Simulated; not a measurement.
# SiGeHO (doublet): one geometry, many settings, part 2 of 2

Gaussian basis; the settings change from run to run. The steps go on from the part before.

## 7. CASSCF(1,4)/STO-3G

Contents of in.yaml:

```yaml
crystal:
  periodic: [false, false, false]
  atoms:
    - {symbol: Ge, position_ang: [0.000000, -0.041029, 0.851607]}
    - {symbol: Si, position_ang: [0.000000, 0.618777, -1.421905]}
    - {symbol: O, position_ang: [0.000000, -0.956801, -1.503152]}
    - {symbol: H, position_ang: [0.000000, 0.902764, 2.107007]}
basis:
  gaussian: {orbitals: STO-3G, fitting: {mean_field: def2-universal-jkfit}}
magnetization: {spin_polarized: false, initial_magnetization: 1}
correlation: {active_space: {window: {electrons: 1, orbitals: 4}, states: [{multiplicity: 2, weights: [1, 1]}], root: 1}}
output: {forces: true}
```

Run with:

```console
> dft run in.yaml --threads 1 --pin off --events-out ev --progress --plain --max-ram 2393MiB
```

The program printed (excerpt; [...] marks lines left out):

```text
Functional definition: HF
  name "HF"
  cite "Fock, Z. Phys. 61, 126 (1930) doi:10.1007/BF01340294"
  parent pbe
[...]
489 factors; integrals over basis functions are off by at most 1.6e-2 eV
[...]
mean field -65623.51771891 eV, -2411.6197949522 hartree, gradient 1.8e-6 eV, S^2 0.750000; 12 other end points of the search recorded, 0 dependent functions left out
reference -65623.51771891 eV, -2411.6197949522 hartree; 28, 27 occupied and 5, 6 virtual orbitals, 489 factors
state -65621.94570879 eV, -2411.5620246455 hartree
state -65621.50813465 eV, -2411.5459440926 hartree
[...]
Total energy: -65621.50813465 eV, -2411.5459440926 hartree
Atom 0 at     0.000000    -0.041029     0.851607 Å, force    -0.000000     1.160225     6.707835 eV/Å
Atom 1 at     0.000000     0.618777    -1.421905 Å, force     0.000000    -5.740708    -1.238121 eV/Å
Atom 2 at     0.000000    -0.956801    -1.503152 Å, force    -0.000000     4.888569    -3.835625 eV/Å
Atom 3 at     0.000000     0.902764     2.107007 Å, force     0.000000    -0.308085    -1.634089 eV/Å
Dipole moment:     0.000000     0.484719    -0.203648 e Å
```

It took 7 s on 1 thread of Arm Neoverse V1, shared host.

From the report: 4 determinants; active occupations (of the averaged states) 0.50, 0.50, 0.00, 0.00.

## 8. MP2 on ROHF/cc-pVDZ

Contents of in.yaml:

```yaml
crystal:
  periodic: [false, false, false]
  atoms:
    - {symbol: Ge, position_ang: [0.000000, -0.041029, 0.851607]}
    - {symbol: Si, position_ang: [0.000000, 0.618777, -1.421905]}
    - {symbol: O, position_ang: [0.000000, -0.956801, -1.503152]}
    - {symbol: H, position_ang: [0.000000, 0.902764, 2.107007]}
basis:
  gaussian: {orbitals: cc-pVDZ}
magnetization: {spin_polarized: false, initial_magnetization: 1}
correlation: {method: mp2, electrons: outside_noble_gas}
accuracy: high
```

Launched as before.

The program printed (excerpt; [...] marks lines left out):

```text
Functional definition: HF
  name "HF"
  cite "Fock, Z. Phys. 61, 126 (1930) doi:10.1007/BF01340294"
  parent pbe
[...]
1338 factors; integrals over basis functions are off by at most 4.7e-9 eV
[...]
mean field -66384.75330559 eV, -2439.5946867785 hartree, gradient 1.3e-8 eV, S^2 0.750000; 14 other end points of the search recorded, 0 dependent functions left out
[...]
unrestricted determinant -66385.33990631 eV, -2439.6162439573 hartree, S^2 1.7447
20 core orbitals not correlated: weight in the atoms' cores, before any rotation towards them, 1.000 or more for the frozen orbitals, at most 0.000 for the correlated occupied ones
reference -66384.75330559 eV, -2439.5946867785 hartree; 8, 7 occupied and 36, 37 virtual orbitals, 1338 factors
second order -9.54480239 eV of doubles, -0.07959775 eV of singles
Total energy: -66394.37770573 eV, -2439.9483769601 hartree
```

Wall time 13 s (1 thread of Arm Neoverse V1, shared host).

## 9. CCSD(T) on ROHF/cc-pVDZ

in.yaml, as its differences from that of step 8:

```diff
@@ -10,3 +10,3 @@
 magnetization: {spin_polarized: false, initial_magnetization: 1}
-correlation: {method: mp2, electrons: outside_noble_gas}
-accuracy: high
+hamiltonian: {pseudopotentials: {relativity: scalar}}
+correlation: {method: ccsd_t, electrons: outside_noble_gas}
```

The command is unchanged.

The program printed (excerpt; [...] marks lines left out):

```text
Functional definition: HF
  name "HF"
  cite "Fock, Z. Phys. 61, 126 (1930) doi:10.1007/BF01340294"
  parent pbe
[...]
683 factors; integrals over basis functions are off by at most 1.2e-3 eV
[...]
mean field -66866.65768099 eV, -2457.3043459280 hartree, gradient 9.5e-6 eV, S^2 0.750000; 17 other end points of the search recorded, 0 dependent functions left out
[...]
determinant -66866.65768099 eV, -2457.3043459280 hartree, with singles and doubles -66876.96098147 eV, -2457.6829852368 hartree
determinant -66866.31874596 eV, -2457.2918902953 hartree, with singles and doubles -66876.68772175 eV, -2457.6729431272 hartree
determinant -66866.27391512 eV, -2457.2902427923 hartree, with singles and doubles -66876.86456432 eV, -2457.6794419717 hartree
determinant -66866.06312420 eV, -2457.2824963688 hartree, with singles and doubles -66876.52088559 eV, -2457.6668120115 hartree
[...]
determinant -66866.31874596 eV, -2457.2918902953 hartree, with singles and doubles -66876.91249465 eV, -2457.6812033789 hartree
determinant -66866.27391512 eV, -2457.2902427923 hartree, with singles and doubles -66876.93693870 eV, -2457.6821016814 hartree
determinant -66866.06312420 eV, -2457.2824963688 hartree, with singles and doubles -66876.67337231 eV, -2457.6724157952 hartree
unrestricted determinant -66867.20725352 eV, -2457.3245423458 hartree, S^2 1.7339
20 core orbitals not correlated: weight in the atoms' cores, before any rotation towards them, 1.000 or more for the frozen orbitals, at most 0.000 for the correlated occupied ones
reference -66866.65768099 eV, -2457.3043459280 hartree; 8, 7 occupied and 36, 37 virtual orbitals, 683 factors
second order -9.56037799 eV of doubles, -0.08063909 eV of singles
cycle   1  -10.34174704 eV  change    1.9e-6 eV  update   4.1e-6
perturbative correction -0.47055415 eV, -0.0172925460 hartree
Total energy: -66877.46998218 eV, -2457.7016906679 hartree
Relativity: scalar
```

It took 60 s on 1 thread of Arm Neoverse V1, shared host.

From the report: correlation -10.8123 eV; T1 0.059; largest double amplitude 0.08.

## 10. CCSD on UHF/cc-pVDZ

Contents of in.yaml:

```yaml
crystal:
  periodic: [false, false, false]
  atoms:
    - {symbol: Ge, position_ang: [0.000000, -0.041029, 0.851607]}
    - {symbol: Si, position_ang: [0.000000, 0.618777, -1.421905]}
    - {symbol: O, position_ang: [0.000000, -0.956801, -1.503152]}
    - {symbol: H, position_ang: [0.000000, 0.902764, 2.107007]}
basis:
  gaussian: {orbitals: cc-pVDZ, point_charges: [{charge: -0.50, position_ang: [3.519, 0.725, 0.311]}]}
magnetization: {spin_polarized: true, initial_magnetization: 1}
correlation: {method: ccsd, electrons: outside_noble_gas}
```

Same command.

The program printed (excerpt; [...] marks lines left out):

```text
Functional definition: HF
  name "HF"
  cite "Fock, Z. Phys. 61, 126 (1930) doi:10.1007/BF01340294"
  parent pbe
[...]
683 factors; integrals over basis functions are off by at most 1.2e-3 eV
[...]
mean field -66385.57045864 eV, -2439.6247165992 hartree, gradient 2.2e-6 eV, S^2 1.639732; 23 other end points of the search recorded, 0 dependent functions left out
determinant -66385.57045864 eV, -2439.6247165992 hartree, with singles and doubles -66395.16813646 eV, -2439.9774247535 hartree
determinant -66385.54206860 eV, -2439.6236732843 hartree, with singles and doubles -66395.08112195 eV, -2439.9742270291 hartree
determinant -66385.46017785 eV, -2439.6206638548 hartree, with singles and doubles -66394.88964053 eV, -2439.9671902169 hartree
determinant -66385.31270698 eV, -2439.6152444005 hartree, with singles and doubles -66395.37960226 eV, -2439.9851959785 hartree
[...]
determinant -66385.46017785 eV, -2439.6206638548 hartree, with singles and doubles -66394.95412999 eV, -2439.9695601608 hartree
determinant -66385.31270698 eV, -2439.6152444005 hartree, with singles and doubles -66395.40183530 eV, -2439.9860130275 hartree
determinant -66385.28974273 eV, -2439.6144004797 hartree, with singles and doubles -66395.29580752 eV, -2439.9821165784 hartree
20 core orbitals not correlated: weight in the atoms' cores, before any rotation towards them, 1.000 or more for the frozen orbitals, at most 0.000 for the correlated occupied ones
reference -66385.31270698 eV, -2439.6152444005 hartree; 8, 7 occupied and 36, 37 virtual orbitals, 683 factors
second order -9.35087589 eV of doubles, -0.00000000 eV of singles
cycle   1  -10.08912450 eV  change    3.8e-6 eV  update   6.3e-6
WARN: the results are in doubt because among natural orbitals full CI differs from the method by -0.112 eV
Total energy: -66395.40183148 eV, -2439.9860128871 hartree
In doubt: among natural orbitals full CI differs from the method by -0.112 eV
```

It took 77 s on 1 thread of Arm Neoverse V1, shared host.

From the report: ⟨S²⟩ of the determinant 0.827 (pure doublet: 0.75); correlation -10.0891 eV; T1 0.047; largest double amplitude 0.07. The program marks this result as in doubt; its last lines say why.

## 11. The runs in one table

 † marks a result that the program doubts.

```
                                            level         correlated  functions  energy (eV)  time
                             BCCD on ROHF/6-31G †            valence         53  -66384.3897  43 s
               CCSD(T)/cc-pVDZ (on PBE0 orbitals)            valence         64  -66396.0351  23 s
                                     CISD/cc-pVDZ            valence         64  -66394.1759  70 s
                                 HF (UHF)/cc-pVDZ                            64  -66385.3370  15 s
                          BCCD(T) on UHF/STO-3G †                all         33  -65627.9061  55 s
CASSCF(1,4)/STO-3G (excited root 1 of an average)                            33  -65621.5081   7 s
                              MP2 on ROHF/cc-pVDZ  outside noble gas         64  -66394.3777  13 s
         CCSD(T) on ROHF/cc-pVDZ (relativity set)  outside noble gas         64  -66877.4700  60 s
    CCSD on UHF/cc-pVDZ (beside a point charge) †  outside noble gas         64  -66395.4018  77 s
```

## 12. Outcome

This closing draws on all 2 parts.

| quantity | value |
| --- | --- |
| runs | 9 |
| quickest | CASSCF(1,4)/STO-3G (excited root 1 of an average), 7 s |
| slowest | CCSD on UHF/cc-pVDZ (beside a point charge) †, 77 s |

What this shows: Total energies in different bases, with other cores or another treatment of relativity can't be set against each other. «valence» and «outside noble gas» are the program's key words; the logs give how many orbitals each freezes, and for Ga to Kr the 3d shell needn't follow the word's plain sense. CCSD on UHF/cc-pVDZ (beside a point charge) † took 11 times as long as CASSCF(1,4)/STO-3G (excited root 1 of an average); the jobs differ in more than the method.
